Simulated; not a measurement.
**CH4BClO: trial inputs and their diagnosis**

Aim: try 3 inputs for CH4BClO as typed, read how each ends, and find what has to change.

Computed with an electronic-structure code, Gaussian basis. Level: the settings change from run to run.

## 1. The molecule

The structure was relaxed beforehand with PBE0-D4 in a triple-zeta def2 set.

SMILES `OBCCl`, 8 atoms, charge 0, spin multiplicity 1.

Atoms are counted from 1 here; the program's logs count them from 0.

Bond lengths: O1–B2 1.340 Å, O1–H5 0.969 Å, B2–C3 1.576 Å, B2–H6 1.198 Å, C3–Cl4 1.791 Å, C3–H7 1.092 Å, C3–H8 1.092 Å. Angles: B2–O1–H5 111.2°, O1–B2–C3 122.2°, O1–B2–H6 118.2°, C3–B2–H6 119.5°, B2–C3–Cl4 112.6°, B2–C3–H7 111.2°, B2–C3–H8 111.2°, Cl4–C3–H7 107.3°, Cl4–C3–H8 107.3°, H7–C3–H8 106.9°.

## 2. Try 1

Contents of in.yaml:

```yaml
crystal:
  periodic: [false, false, false]
  atoms:
    - {symbol: O, position_ang: [-1.359418, 3.352266, -0.950775]}
    - {symbol: B, position_ang: [0.187157, 1.636863, 0.881052]}
    - {symbol: C, position_ang: [0.637337, -1.751680, 0.302729]}
    - {symbol: Cl, position_ang: [-1.125053, -2.972888, -3.002583]}
    - {symbol: H, position_ang: [-2.116073, 2.233300, -2.599922]}
    - {symbol: H, position_ang: [1.252940, 2.742392, 3.023157]}
    - {symbol: H, position_ang: [-0.244203, -3.067052, 2.110751]}
    - {symbol: H, position_ang: [2.969934, -2.298823, 0.113051]}
basis:
  gaussian: {orbitals: def2-mTZVP}
hamiltonian: {xc: {name: r2SCAN}}
accuracy: high
```

The run is started by

```bash
dft run in.yaml --threads 2 --pin off --events-out ev --progress --plain --max-ram 4352MiB
```

What it wrote:

```text
Functional definition: r2SCAN
  name "r2SCAN"
  cite "Furness, Kaplan, Ning, Perdew & Sun, J. Phys. Chem. Lett. 11, 8208 (2020) doi:10.1021/acs.jpclett.0c02405"
  cite "Furness, Kaplan, Ning, Perdew & Sun, J. Phys. Chem. Lett. 11, 9248 (2020) doi:10.1021/acs.jpclett.0c03077"
  parent r2scan
  parameter k0 = 0.174
  parameter k1 = 0.065
  parameter a1 = 4.9479
  exchange = r2scan_x(k0 = k0, k1 = k1, a1 = a1)
  correlation = r2scan_c
1812 factors; integrals over basis functions are off by at most 3.9e-8 eV
mean field evaluation 1: about -16283.7432 eV, gradient 9.2e1 eV
mean field evaluation 2: about -15617.9049 eV, gradient 2.3e2 eV
mean field evaluation 4: about -16061.5253 eV, gradient 1.8e2 eV
mean field evaluation 8: about -16315.4988 eV, gradient 2.1e0 eV
mean field evaluation 16: about -16315.6040 eV, gradient 1.6e-1 eV
mean field evaluation 32: about -16315.6152 eV, gradient 4.1e-5 eV
mean field evaluation 64: about -16296.8690 eV, gradient 5.8e1 eV
mean field evaluation 96: about -16315.5900 eV, gradient 5.2e-1 eV
mean field evaluation 128: about -16305.1304 eV, gradient 3.0e1 eV
mean field evaluation 160: about -16314.7752 eV, gradient 1.2e1 eV
mean field evaluation 192: about -16315.6141 eV, gradient 1.4e-1 eV
mean field evaluation 224: about -16315.5923 eV, gradient 6.9e-2 eV
mean field evaluation 256: about -16315.5913 eV, gradient 1.6e-1 eV
mean field -16315.61515534 eV, -599.5877978378 hartree, gradient 4.6e-8 eV, S^2 0.000000; 10 other end points of the search recorded, 0 dependent functions left out
reference -16315.61515665 eV, -599.5877978856 hartree; 20, 20 occupied and 76, 76 virtual orbitals, 1812 factors
Total energy: -16315.61515665 eV, -599.5877978856 hartree
```

It took 64 s on 2 threads of Arm Neoverse V2, shared host.

Diagnosis: It ended without an error, which proves nothing about the input. The geometry is stretched to more than twice its size. The shortest distance is 2.13 Å (O1–H5), against 0.97 Å in the relaxed molecule. Its energy is no property of the relaxed molecule. Fix: use the relaxed coordinates.

## 3. Try 2

Contents of in.yaml:

```yaml
crystal:
  periodic: [false, false, false]
  atoms:
    - {symbol: O, position_ang: [-0.432542, 1.066630, -0.302519]}
    - {symbol: B, position_ang: [0.051043, 0.520820, 0.280335]}
    - {symbol: C, position_ang: [0.173819, -0.477731, 0.096323]}
    - {symbol: Cl, position_ang: [-0.306833, -0.810788, -0.955367]}
    - {symbol: H, position_ang: [-0.577111, 0.609082, -0.709070]}
    - {symbol: H, position_ang: [0.341711, 0.872579, 0.961913]}
    - {symbol: H, position_ang: [-0.066601, -0.836469, 0.671603]}
    - {symbol: H, position_ang: [0.944979, -0.731444, 0.030832]}
basis:
  gaussian: {orbitals: pcseg-2}
hamiltonian: {xc: {name: HF}, pseudopotentials: {relativity: none}}
correlation: {method: mp2}
```

Same command.

What it wrote:

```text
Functional definition: HF
  name "HF"
  cite "Fock, Z. Phys. 61, 126 (1930) doi:10.1007/BF01340294"
  parent pbe
  exchange = exact_x
  correlation = 0
1035 factors; integrals over basis functions are off by at most 9.0e-4 eV
mean field evaluation 1: about -16243.4349 eV, gradient 8.4e1 eV
mean field evaluation 2: about -16243.7478 eV, gradient 8.4e1 eV
mean field evaluation 4: about -16254.6511 eV, gradient 4.4e0 eV
mean field evaluation 8: about -16254.7295 eV, gradient 3.2e-1 eV
mean field -16254.73012725 eV, -597.3503143247 hartree, gradient 1.5e-6 eV, S^2 0.000000; 0 other end points of the search recorded, 0 dependent functions left out
8 core orbitals not correlated: weight in the atoms' cores, before any rotation towards them, 1.000 or more for the frozen orbitals, at most 0.000 for the correlated occupied ones
reference -16254.73012725 eV, -597.3503143247 hartree; 12, 12 occupied and 160, 160 virtual orbitals, 1035 factors
second order -19.51471279 eV of doubles, -0.00000000 eV of singles
Total energy: -16274.24484004 eV, -598.0674667921 hartree
```

Run time: 2.1 s. Hardware: 2 threads of Arm Neoverse V2, shared host.

What is wrong: The run converged, but a converged run isn't a right one. The geometry is squeezed well below its size. The shortest distance is 0.63 Å (O1–H5), against 0.97 Å in the relaxed molecule. Its energy is no property of the relaxed molecule. To mend it, use the relaxed coordinates.

## 4. Try 3

Contents of in.yaml:

```yaml
crystal:
  periodic: [false, false, false]
  atoms:
    - {symbol: O, position_ang: [-0.617917, 1.523757, -0.432170]}
    - {symbol: B, position_ang: [0.085071, 0.744029, 0.400478]}
    - {symbol: C, position_ang: [0.289699, -0.796218, 0.137604]}
    - {symbol: Cl, position_ang: [-0.511388, -1.351313, -1.364810]}
    - {symbol: H, position_ang: [-0.961851, 1.015136, -1.181783]}
    - {symbol: H, position_ang: [0.569518, 1.246542, 1.374162]}
    - {symbol: H, position_ang: [-0.111002, -1.394114, 0.959432]}
    - {symbol: H, position_ang: [1.349970, -1.044920, 0.051387]}
basis:
  gaussian: {orbitals: ANO-RCC-VTZP, nuclear_model: gaussian}
hamiltonian: {xc: {name: M06-2X}, dispersion: d3bjatm, pseudopotentials: {relativity: none}}
```

Same command.

What it wrote:

```text
Error: YAML parse error: error: line 14 column 19: hamiltonian.xc: no functional is named "M06-2X"; the names, which are not case-sensitive, are SVWN5, SPW92, PBE, PBE0, PBEsol, revPBE, revPBE0, RPBE, rPW86-PBE, HSE06, wPBEh, LC-wPBE, HISS, HF, BLYP, B3LYP, B3LYP5, BHLYP, CAM-B3LYP, r2SCAN, r2SCANh, r2SCAN0, r2SCAN50, B97, wB97, wB97X, wB97X-V, B97M-V, wB97M-V, B2PLYP, B2GP-PLYP, PBE0-DH, PBE-QIDH
  --> <input>:14:19
   |
12 | basis:
13 |   gaussian: {orbitals: ANO-RCC-VTZP, nuclear_model: gaussian}
14 | hamiltonian: {xc: {name: M06-2X}, dispersion: d3bjatm, pseudopotentials: {relativit…
   |                   ^ hamiltonian.xc: no functional is named "M06-2X"; the names, which are not case-sensitive, are SVWN5, SPW92, PBE, PBE0, PBEsol, revPBE, revPBE0, RPBE, rPW86-PBE, HSE06, wPBEh, LC-wPBE, HISS, HF, BLYP, B3LYP, B3LYP5, BHLYP, CAM-B3LYP, r2SCAN, r2SCANh, r2SCAN0, r2SCAN50, B97, wB97, wB97X, wB97X-V, B97M-V, wB97M-V, B2PLYP, B2GP-PLYP, PBE0-DH, PBE-QIDH
```

Wall time 0.05 s (2 threads of Arm Neoverse V2, shared host).

Diagnosis: Refused before any calculation. The method's name isn't one that the program takes here. Fix: name a functional that the program knows.

## 5. Summary

```csv
try,level,ended,cause,time
1,r2SCAN/def2-mTZVP,converged,the geometry is stretched to more than twice its size,64 s
2,MP2/pcseg-2,converged,the geometry is squeezed well below its size,2.1 s
3,M06-2X/ANO-RCC-VTZP,refused,the method's name isn't one that the program takes here,0.05 s
```

**Reading.** 2 converged, 1 refused. A refusal costs next to no computing time. The dangerous case is the input that converges on a wrong geometry, charge, spin, basis or grid: often only a look at the input shows it.
